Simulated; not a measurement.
# CH₅ClO₂Si: inputs that go wrong

Aim: try 3 inputs for CH₅ClO₂Si as typed, read how each ends, and find what has to change.

Computed with an electronic-structure code, Gaussian basis. Level: the settings change from run to run.

**1. The molecule**

The geometry comes from an earlier relaxation with PBE0-D4 in a triple-zeta def2 set; it is a stationary point, not always the lowest conformer.

SMILES `OC(Cl)O[SiH3]`, 10 atoms, charge 0, spin multiplicity 1.

Atoms are counted from 1 here; the program's logs count them from 0.

Bond lengths: O1–C2 1.369 Å, O1–H6 0.965 Å, C2–Cl3 1.803 Å, C2–O4 1.373 Å, C2–H7 1.092 Å, O4–Si5 1.664 Å, Si5–H8 1.483 Å, Si5–H9 1.479 Å, Si5–H10 1.486 Å. Angles: C2–O1–H6 108.5°, O1–C2–Cl3 111.2°, O1–C2–O4 113.4°, O1–C2–H7 107.0°, Cl3–C2–O4 106.9°, Cl3–C2–H7 105.9°, O4–C2–H7 112.4°, C2–O4–Si5 122.8°, O4–Si5–H8 111.2°, O4–Si5–H9 105.1°, O4–Si5–H10 109.4°, H8–Si5–H9 110.3°, H8–Si5–H10 109.5°, H9–Si5–H10 111.2°.

**2. Attempt 1**

Input file in.yaml:

```yaml
crystal:
  periodic: [false, false, false]
  atoms:
    - {symbol: O, position_ang: [-1.195654, 1.232254, 0.124439]}
    - {symbol: C, position_ang: [-0.057599, 0.853217, 0.783255]}
    - {symbol: Cl, position_ang: [-0.228405, 1.084911, 2.563154]}
    - {symbol: O, position_ang: [0.274576, -0.463429, 0.583300]}
    - {symbol: Si, position_ang: [0.552834, -1.102544, -0.927693]}
    - {symbol: H, position_ang: [-1.931798, 0.701653, 0.453455]}
    - {symbol: H, position_ang: [0.734958, 1.534484, 0.468149]}
    - {symbol: H, position_ang: [-0.719800, -1.353205, -1.647377]}
    - {symbol: H, position_ang: [1.262237, -2.376457, -0.682580]}
    - {symbol: H, position_ang: [1.391751, -0.162082, -1.715199]}
basis:
  gaussian: {orbitals: def2-TZVPP}
magnetization: {spin_polarized: true, initial_magnetization: 0}
hamiltonian: {xc: {name: HF}, dispersion: d2}
```

Run with:

```bash
$ dft run in.yaml --threads 4 --pin off --events-out ev --progress --plain --max-ram 10444MiB
```

Log:

```text
Error: YAML parse error: error: line 17 column 43: hamiltonian.dispersion: `d2` is not `none`, `rvv10`, `d3bj`, `d3bjatm`, `d4` or a map `{method: …, s8: …, a1: …, a2_bohr: …}` (numbers without units, a2 in bohr) or `{method: …, functional: …}`
  --> <input>:17:43
   |
15 |   gaussian: {orbitals: def2-TZVPP}
16 | magnetization: {spin_polarized: true, initial_magnetization: 0}
17 | hamiltonian: {xc: {name: HF}, dispersion: d2}
   |                                           ^ hamiltonian.dispersion: `d2` is not `none`, `rvv10`, `d3bj`, `d3bjatm`, `d4` or a map `{method: …, s8: …, a1: …, a2_bohr: …}` (numbers without units, a2 in bohr) or `{method: …, functional: …}`
```

Run time: 0.05 s. Hardware: 4 threads of Arm Neoverse V1, shared host.

Diagnosis: The program refused the input. d2 isn't among the dispersion terms that the program offers. Fix: name d3bj, d3bjatm, d4 or rvv10, or leave the key out.

**3. Attempt 2**

Input file in.yaml:

```yaml
crystal:
  periodic: [false, false, false]
  atoms:
    - {symbol: O, position_ang: [-1.192393, 1.226335, 0.100374]}
    - {symbol: C, position_ang: [-0.081800, 0.816758, 0.751225]}
    - {symbol: Cl, position_ang: [-0.186456, 1.048042, 2.571978]}
    - {symbol: O, position_ang: [0.299791, -0.458575, 0.520682]}
    - {symbol: Si, position_ang: [0.550269, -1.107996, -0.894625]}
    - {symbol: H, position_ang: [-1.924469, 0.738979, 0.454609]}
    - {symbol: H, position_ang: [0.721850, 1.516672, 0.411671]}
    - {symbol: H, position_ang: [-0.693111, -1.309929, -1.680522]}
    - {symbol: H, position_ang: [1.241001, -2.365125, -0.681678]}
    - {symbol: H, position_ang: [1.366142, -0.163990, -1.702484]}
basis:
  gaussian: {orbitals: def2-TZVP}
magnetization: {spin_polarized: true, initial_magnetization: 6}
hamiltonian: {xc: {name: wB97}}
output: {forces: true}
```

The command is unchanged.

Log, shortened:

```text
Functional definition: wB97
  name "wB97"
  cite "Chai & Head-Gordon, J. Chem. Phys. 128, 084106 (2008) doi:10.1063/1.2834918"
  cite "Becke, J. Chem. Phys. 107, 8554 (1997) doi:10.1063/1.475007"
[...]
  # The coefficients of nought are those of the uniform gas.
[...]
      + integral(e_c_pw_opposite_spin*poly(b97_u_opposite, 1, cos1, cos2, cos3, cos4))
1210 factors; their error is unknown
388 factors; integrals over basis functions are off by at most 4.1e-5 eV
[...]
mean field -25591.44599320 eV, -940.4682937451 hartree, gradient 8.9e-7 eV, S^2 12.021822; 6 other end points of the search recorded, 0 dependent functions left out
[...]
reference -25591.44598971 eV, -940.4682936168 hartree; 32, 26 occupied and 165, 171 virtual orbitals, 1210 factors
Total energy: -25591.44598971 eV, -940.4682936168 hartree
Atom 0 at    -1.192393     1.226335     0.100374 Å, force     3.063113     4.922334    -4.865667 eV/Å
Atom 1 at    -0.081800     0.816758     0.751225 Å, force     4.396246     0.631177    -4.366148 eV/Å
Atom 2 at    -0.186456     1.048042     2.571978 Å, force    -0.406893     1.315991     7.364594 eV/Å
Atom 3 at     0.299791    -0.458575     0.520682 Å, force    -0.645029     0.325199     2.677945 eV/Å
Atom 4 at     0.550269    -1.107996    -0.894625 Å, force     2.517321    -3.594789    -3.383976 eV/Å
Atom 5 at    -1.924469     0.738979     0.454609 Å, force    -7.226428    -4.339071     2.882257 eV/Å
Atom 6 at     0.721850     1.516672     0.411671 Å, force    -0.107630    -0.269540     0.509381 eV/Å
Atom 7 at    -0.693111    -1.309929    -1.680522 Å, force    -1.078717     0.383719    -0.883473 eV/Å
Atom 8 at     1.241001    -2.365125    -0.681678 Å, force    -0.150862    -0.448909     0.576198 eV/Å
Atom 9 at     1.366142    -0.163990    -1.702484 Å, force    -0.361122     1.073888    -0.511110 eV/Å
Dipole moment:     0.700608     0.539123     0.223884 e Å
```

Run time: 63 s. Hardware: 4 threads of Arm Neoverse V1, shared host; peak memory 0.8 GiB.

Diagnosis: It ended without an error, which proves nothing about the input. The spin is set far too high for this molecule. Its coordinates are also moved off the relaxed structure (shortest distance 0.95 Å, against 0.97 Å), and have to be restored too. It asks for 6 unpaired electrons; the ground state has 0. Its energy belongs to an excited spin state, not the ground state. To mend it, set initial_magnetization back to that of the ground state.

**4. Attempt 3**

Input file in.yaml:

```yaml
crystal:
  periodic: [false, false, false]
  atoms:
    - {symbol: O, position_ang: [-1.195654, 1.232254, 0.124439]}
    - {symbol: C, position_ang: [-0.057599, 0.853217, 0.783255]}
    - {symbol: Cl, position_ang: [-0.228405, 1.084911, 2.563154]}
    - {symbol: O, position_ang: [0.274576, -0.463429, 0.583300]}
    - {symbol: Si, position_ang: [0.552834, -1.102544, -0.927693]}
    - {symbol: H, position_ang: [-1.931798, 0.701653, 0.453455]}
    - {symbol: H, position_ang: [0.734958, 1.534484, 0.468149]}
    - {symbol: H, position_ang: [-0.719800, -1.353205, -1.647377]}
    - {symbol: H, position_ang: [1.262237, -2.376457, -0.682580]}
    - {symbol: H, position_ang: [1.391751, -0.162082, -1.715199]}
basis:
  gaussian: {orbitals: aug-cc-pVDZ, final_grid: {core_spheres: 1, valence_spheres: 1, degree: 3}}
hamiltonian: {xc: {name: r2SCAN}}
output: {forces: true}
```

Launched as before.

Log, shortened:

```text
Functional definition: r2SCAN
  name "r2SCAN"
  cite "Furness, Kaplan, Ning, Perdew & Sun, J. Phys. Chem. Lett. 11, 8208 (2020) doi:10.1021/acs.jpclett.0c02405"
  cite "Furness, Kaplan, Ning, Perdew & Sun, J. Phys. Chem. Lett. 11, 9248 (2020) doi:10.1021/acs.jpclett.0c03077"
  parent r2scan
[...]
1552 factors; their error is unknown
[...]
a density is far from that of the atoms, so the factors are made again for it
2014 factors; integrals over basis functions are off by at most 5.7e-5 eV
[...]
mean field -25777.58599634 eV, -947.3088126900 hartree, gradient 6.4e-5 eV, S^2 0.000000; 0 other end points of the search recorded, 0 dependent functions left out
[...]
reference -25777.58599736 eV, -947.3088127275 hartree; 29, 29 occupied and 139, 139 virtual orbitals, 2014 factors
Total energy: -25777.58599736 eV, -947.3088127275 hartree
Atom 0 at    -1.195654     1.232254     0.124439 Å, force    29.607874   -40.331587    56.941947 eV/Å
Atom 1 at    -0.057599     0.853217     0.783255 Å, force  -138.489081     2.872470    42.358653 eV/Å
Atom 2 at    -0.228405     1.084911     2.563154 Å, force    21.232326    -6.508335   -36.821197 eV/Å
Atom 3 at     0.274576    -0.463429     0.583300 Å, force    35.312747    50.009247  -156.918115 eV/Å
Atom 4 at     0.552834    -1.102544    -0.927693 Å, force    -0.392489    -3.313144    96.241977 eV/Å
Atom 5 at    -1.931798     0.701653     0.453455 Å, force    44.780829    34.355704   -17.799484 eV/Å
Atom 6 at     0.734958     1.534484     0.468149 Å, force    10.426601   -49.335586    -8.641983 eV/Å
Atom 7 at    -0.719800    -1.353205    -1.647377 Å, force    -7.814910     2.407459     2.074714 eV/Å
Atom 8 at     1.262237    -2.376457    -0.682580 Å, force     5.311277    -0.096969     7.419560 eV/Å
Atom 9 at     1.391751    -0.162082    -1.715199 Å, force     0.024826     9.940742    15.143928 eV/Å
Dipole moment:     1.123123    -4.430478    -2.607046 e Å
```

It took 11 s on 4 threads of Arm Neoverse V1, shared host.

**Diagnosis.** It ended without an error, which proves nothing about the input. The integration grid is far too coarse. Its energy carries the error of the grid. Fix: drop final_grid and take the default grid.

**5. How the tries ended**

| attempt | level | ended | cause | time |
| --- | --- | --- | --- | --- |
| 1 | HF/def2-TZVPP | refused | d2 isn't among the dispersion terms that the program offers | 0.05 s |
| 2 | wB97/def2-TZVP | converged | the spin is set far too high for this molecule | 63 s |
| 3 | r2SCAN/aug-cc-pVDZ | converged | the integration grid is far too coarse | 11 s |

**Reading.** 1 refused, 2 converged. A refusal costs next to no computing time. The dangerous case is the input that converges on a wrong geometry, charge, spin, basis or grid: often only a look at the input shows it.
